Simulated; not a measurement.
# [MoO3Br]- (MoBrO₃−): a spread of methods and bases

Aim: run [MoO3Br]- (MoBrO₃−) under a spread of inputs, and see what each costs and gives.

Method: the settings change from run to run; program: unnamed code, Gaussian basis.

1 further run of the same task is left out (set aside as unsound or not needed). Runs told in other sessions of the task aren't counted.

**1. The molecule**

The structure was relaxed beforehand with r2SCAN-D4/def2-SVPD. Mo takes a core potential in def2 sets; no spin-orbit term is included.

5 atoms, charge -1, spin multiplicity 1.

Atoms are counted from 1 here; the program's logs count them from 0.

Bond lengths: Mo1–O2 1.726 Å, Mo1–O3 1.726 Å, Mo1–O4 1.726 Å, Mo1–Br5 2.517 Å. Angles: O2–Mo1–O3 109.6°, O2–Mo1–O4 109.6°, O2–Mo1–Br5 109.3°, O3–Mo1–O4 109.6°, O3–Mo1–Br5 109.3°, O4–Mo1–Br5 109.4°.

**2. MP2/ANO-RCC-VTZP**

Set apart from the defaults: unrestricted orbitals, atoms shaken by 0.08 Å, correlated electrons set to all.

Contents of in.yaml:

```yaml
crystal:
  periodic: [false, false, false]
  atoms:
    - {symbol: Mo, position_ang: [-0.000257, 0.203456, 0.030892]}
    - {symbol: O, position_ang: [0.032309, -0.049146, 1.766688]}
    - {symbol: O, position_ang: [1.585090, 0.264671, -0.577054]}
    - {symbol: O, position_ang: [-0.854355, 1.476159, -0.453066]}
    - {symbol: Br, position_ang: [-1.196660, -2.020651, -0.716150]}
basis:
  gaussian: {orbitals: ANO-RCC-VTZP}
total_charge: -1
magnetization: {spin_polarized: true, initial_magnetization: 0}
hamiltonian: {xc: {name: HF}}
correlation: {method: mp2, electrons: all}
scf: {omitted_lower_state_checks: [starts]}
```

Launch:

```
dft run in.yaml --threads 4 --pin off --events-out ev --progress --plain --max-ram 3916MiB
```

Log:

```text
Functional definition: HF
  name "HF"
  cite "Fock, Z. Phys. 61, 126 (1930) doi:10.1007/BF01340294"
  parent pbe
  exchange = exact_x
  correlation = 0
these checks for a lower state are left out or cut short: starts
1404 factors; integrals over basis functions are off by at most 8.1e-4 eV
mean field evaluation 1: about -187081.8613 eV, gradient 5.8e1 eV
mean field evaluation 2: about -187082.0308 eV, gradient 5.8e1 eV
mean field evaluation 4: about -187093.8761 eV, gradient 5.0e0 eV
mean field evaluation 8: about -187094.0161 eV, gradient 4.4e-1 eV
mean field -187094.01820770 eV, -6875.5783522525 hartree, gradient 2.0e-6 eV, S^2 0.000000; 0 other end points of the search recorded, 0 dependent functions left out
reference -187094.01820770 eV, -6875.5783522525 hartree; 51, 51 occupied and 150, 150 virtual orbitals, 1404 factors
second order -47.66602188 eV of doubles, -0.00000000 eV of singles
Total energy: -187141.68422957 eV, -6877.3300462473 hartree
Relativity: scalar
Checks for a lower state left out: starts
```

It took 16 s on 4 threads of Arm Neoverse V2, shared host; peak memory 1 GiB.

⟨S²⟩ 0.000.

**3. BLYP/x2c-TZVPPall**

This run has D3(BJ) with three-body dispersion.

Contents of in.yaml:

```yaml
crystal:
  periodic: [false, false, false]
  atoms:
    - {symbol: Mo, position_ang: [0.075110, 0.131621, 0.054163]}
    - {symbol: O, position_ang: [0.081639, 0.110905, 1.779809]}
    - {symbol: O, position_ang: [1.698402, 0.143180, -0.531646]}
    - {symbol: O, position_ang: [-0.753021, 1.538483, -0.505556]}
    - {symbol: Br, position_ang: [-1.102140, -1.924200, -0.796780]}
basis:
  gaussian: {orbitals: x2c-TZVPPall}
total_charge: -1
hamiltonian: {xc: {name: BLYP}, dispersion: d3bjatm}
scf: {omitted_lower_state_checks: [starts]}
output: {forces: true}
```

Launched as before.

Log (excerpt; [...] marks lines left out):

```text
Functional definition: BLYP
  name "BLYP"
  cite "Becke, Phys. Rev. A 38, 3098 (1988) doi:10.1103/PhysRevA.38.3098"
  cite "Lee, Yang & Parr, Phys. Rev. B 37, 785 (1988) doi:10.1103/PhysRevB.37.785"
[...]
1362 factors; their error is unknown
[...]
mean field -187247.95471618 eV, -6881.2354145972 hartree, gradient 3.5e-5 eV, S^2 0.000000; 0 other end points of the search recorded, 0 dependent functions left out
[...]
reference -187247.95508657 eV, -6881.2354282089 hartree; 51, 51 occupied and 169, 169 virtual orbitals, 1362 factors
Total energy: -187248.30739136 eV, -6881.2483751710 hartree
Relativity: scalar
Atom 0 at     0.075110     0.131621     0.054163 Å, force    -0.316838    -0.557475    -0.228834 eV/Å
Atom 1 at     0.081639     0.110905     1.779809 Å, force    -0.015374    -0.047478     1.105538 eV/Å
Atom 2 at     1.698402     0.143180    -0.531646 Å, force     1.033098    -0.027737    -0.394657 eV/Å
Atom 3 at    -0.753021     1.538483    -0.505556 Å, force    -0.559399     0.877358    -0.378924 eV/Å
Atom 4 at    -1.102140    -1.924200    -0.796780 Å, force    -0.141487    -0.244669    -0.103123 eV/Å
Dipole moment:    -0.316199    -0.551517    -0.228719 e Å
Checks for a lower state left out: starts
```

Wall time 3.1 s (4 threads of Arm Neoverse V2, shared host).

Largest force 1.107 eV/Å.

**4. B97M-V/def2-SVP**

Set apart from the defaults: the search for lower states set to off.

Changes to in.yaml since step 3:

```diff
@@ -9,6 +9,5 @@
 basis:
-  gaussian: {orbitals: x2c-TZVPPall}
+  gaussian: {orbitals: def2-SVP}
 total_charge: -1
-hamiltonian: {xc: {name: BLYP}, dispersion: d3bjatm}
-scf: {omitted_lower_state_checks: [starts]}
-output: {forces: true}
+hamiltonian: {xc: {name: B97M-V}}
+scf: {lower_state_search: off}
```

Launched as before.

Log (excerpt; [...] marks lines left out):

```text
Functional definition: B97M-V
  name "B97M-V"
  cite "Mardirossian & Head-Gordon, J. Chem. Phys. 142, 074111 (2015) doi:10.1063/1.4907719"
  cite "Becke, J. Chem. Phys. 107, 8554 (1997) doi:10.1063/1.475007"
  cite "Vydrov & Van Voorhis, J. Chem. Phys. 133, 244103 (2010) doi:10.1063/1.3521275"
  # Of w^i u^j: cxij and so on, Table III.
[...]
  gx(w, u) = cx00 + cx01*u + cx02*u^2 + (cx10 + cx11*u)*w
  gss(w, u) = css00 + css02*u^2 + css10*w + (css32*w^3 + css42*w^4)*u^2
  gos(w, u) = cos00 + cos01*u + cos03*u^3 + cos10*w + cos32*w^3*u^2
[...]
      + integral(e_c_pw_mod_opposite_spin*gos(b97_w_opposite, b97_u_opposite)) + vv10(b, c)
[...]
1077 factors; their error is unknown
[...]
mean field -78022.95973166 eV, -2867.2908842770 hartree, gradient 7.1e-7 eV, S^2 0.000000; 0 other end points of the search recorded, 0 dependent functions left out
reference -78022.95982142 eV, -2867.2908875754 hartree; 37, 37 occupied and 68, 68 virtual orbitals, 1077 factors
Total energy: -78022.95982142 eV, -2867.2908875754 hartree
Checks for a lower state left out: stability, starts, cluster_reference, orbital_swaps, neighbouring_geometries, increment
```

Wall time 2.6 s (4 threads of Arm Neoverse V2, shared host).

**5. All runs side by side**

```tsv
level	charge	multiplicity	geometry	functions	energy (eV)	time
MP2/ANO-RCC-VTZP	-1	1	shaken	201	-187141.684	16 s
BLYP/x2c-TZVPPall	-1	1	relaxed	220	-187248.307	3.1 s
B97M-V/def2-SVP	-1	1	relaxed	105	-78022.960	2.6 s
```

**6. Outcome**

| quantity | value |
| --- | --- |
| runs | 3 |
| quickest | B97M-V/def2-SVP, 2.6 s |
| slowest | MP2/ANO-RCC-VTZP, 16 s |
| spread of total energies, same state and geometry | 109225.3 eV |

Run time spans a factor of 6, from B97M-V/def2-SVP to MP2/ANO-RCC-VTZP. The jobs differ in tasks and options as well as level. The totals spread over 109225 eV; they can't be compared across methods or bases. Some of these runs are scalar-relativistic and others not, which shifts the totals of all-electron atoms past neon by several eV an atom and more; core potentials, where a basis has them, take the core out of the total altogether. At the r2SCAN-D4/def2-SVPD geometry and in the same state, the sound runs without point charges leave forces up to 1.11 eV/Å (BLYP/x2c-TZVPPall).
